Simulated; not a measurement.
# AlCu: the cost of one run

Program: an electronic-structure code. Level of theory: DFT PBE, scalar-relativistic, plane waves, PAW. These are calculated values, not measurements.

## Step 1: The starting structure

The structure is monoclinic, space group C2/m (No. 12). Conventional cell: a = 12.065 Å, b = 4.105 Å, c = 6.913 Å, α = 90.00°, β = 124.95°, γ = 90.00°. Around Al (site symmetry 2/m) lie 6 Cu at 2.42 to 2.58 Å. Around Al (site symmetry m) lie 6 Cu at 2.41 to 2.68 Å. Al (site symmetry m) has 7 Cu at 2.47 to 2.73 Å and 1 Al at 2.75 Å as nearest neighbours. Around Cu (site symmetry 2/m) lie 6 Al at 2.47 to 2.59 Å and 4 Cu at 2.53 to 2.57 Å. Cu (site symmetry m) has 6 Al at 2.41 to 2.68 Å and 4 Cu at 2.53 to 2.65 Å as nearest neighbours. Around Cu (site symmetry m) lie 7 Al at 2.54 to 2.73 Å and 4 Cu at 2.57 to 2.65 Å.

Structure file:

```
Al Cu
1.0
     6.03267   -2.05250    0.00000
     6.03267    2.05250    0.00000
    -3.96050    0.00000    5.66604
Al Cu
5 5
Cartesian
  4.0524 0.0000 2.8330
  -1.5082 0.0000 4.8331
  9.6130 0.0000 0.8329
  1.5316 0.0000 4.4025
  6.5732 0.0000 1.2635
  0.0000 0.0000 0.0000
  2.0115 0.0000 1.5412
  6.0934 0.0000 4.1249
  -0.4513 0.0000 2.5271
  8.5561 0.0000 3.1390
```

The start is a polymorph listed in a database, not an invented cell.

## Step 2: Probe: one point on a coarse mesh

input.yaml reads:

```yaml
crystal:
  lattice:
    - [6.03266954, -2.05250001, 0.0]
    - [6.03266954, 2.05250001, 0.0]
    - [-3.96050406, 0.0, 5.66603708]
  atoms:
    - { symbol: Al, position: [0.5, 0.5, 0.5] }
    - { symbol: Al, position: [0.155, 0.155, 0.85299999] }
    - { symbol: Al, position: [0.845, 0.845, 0.14700001] }
    - { symbol: Al, position: [0.382, 0.382, 0.77700001] }
    - { symbol: Al, position: [0.618, 0.618, 0.22299999] }
    - { symbol: Cu, position: [0.0, 0.0, 0.0] }
    - { symbol: Cu, position: [0.25600001, 0.25600001, 0.27200001] }
    - { symbol: Cu, position: [0.74399999, 0.74399999, 0.72799999] }
    - { symbol: Cu, position: [0.109, 0.109, 0.44600001] }
    - { symbol: Cu, position: [0.891, 0.891, 0.55399999] }
basis:
  ecutwfc: 420
kpoints:
  mp_grid: { grid: [4, 4, 4] }
hamiltonian:
  xc: pbe
scf:
  occupations: { method: gaussian, width: 0.1 }
  lower_state_search: "off"
output:
  forces: true
  stress: true
  eigenvalues: true
```

The run is started by

```console
dft run input.yaml --threads 4 --pin off --max-ram 8192MiB --backend cpu --events-out ev --progress --plain --runs-dir out
```

**Question.** How long does this run take on 4 threads of Arm Neoverse V2, shared host, and how much memory does it need?

About 4.1 s, with a peak of 0.63 GiB.
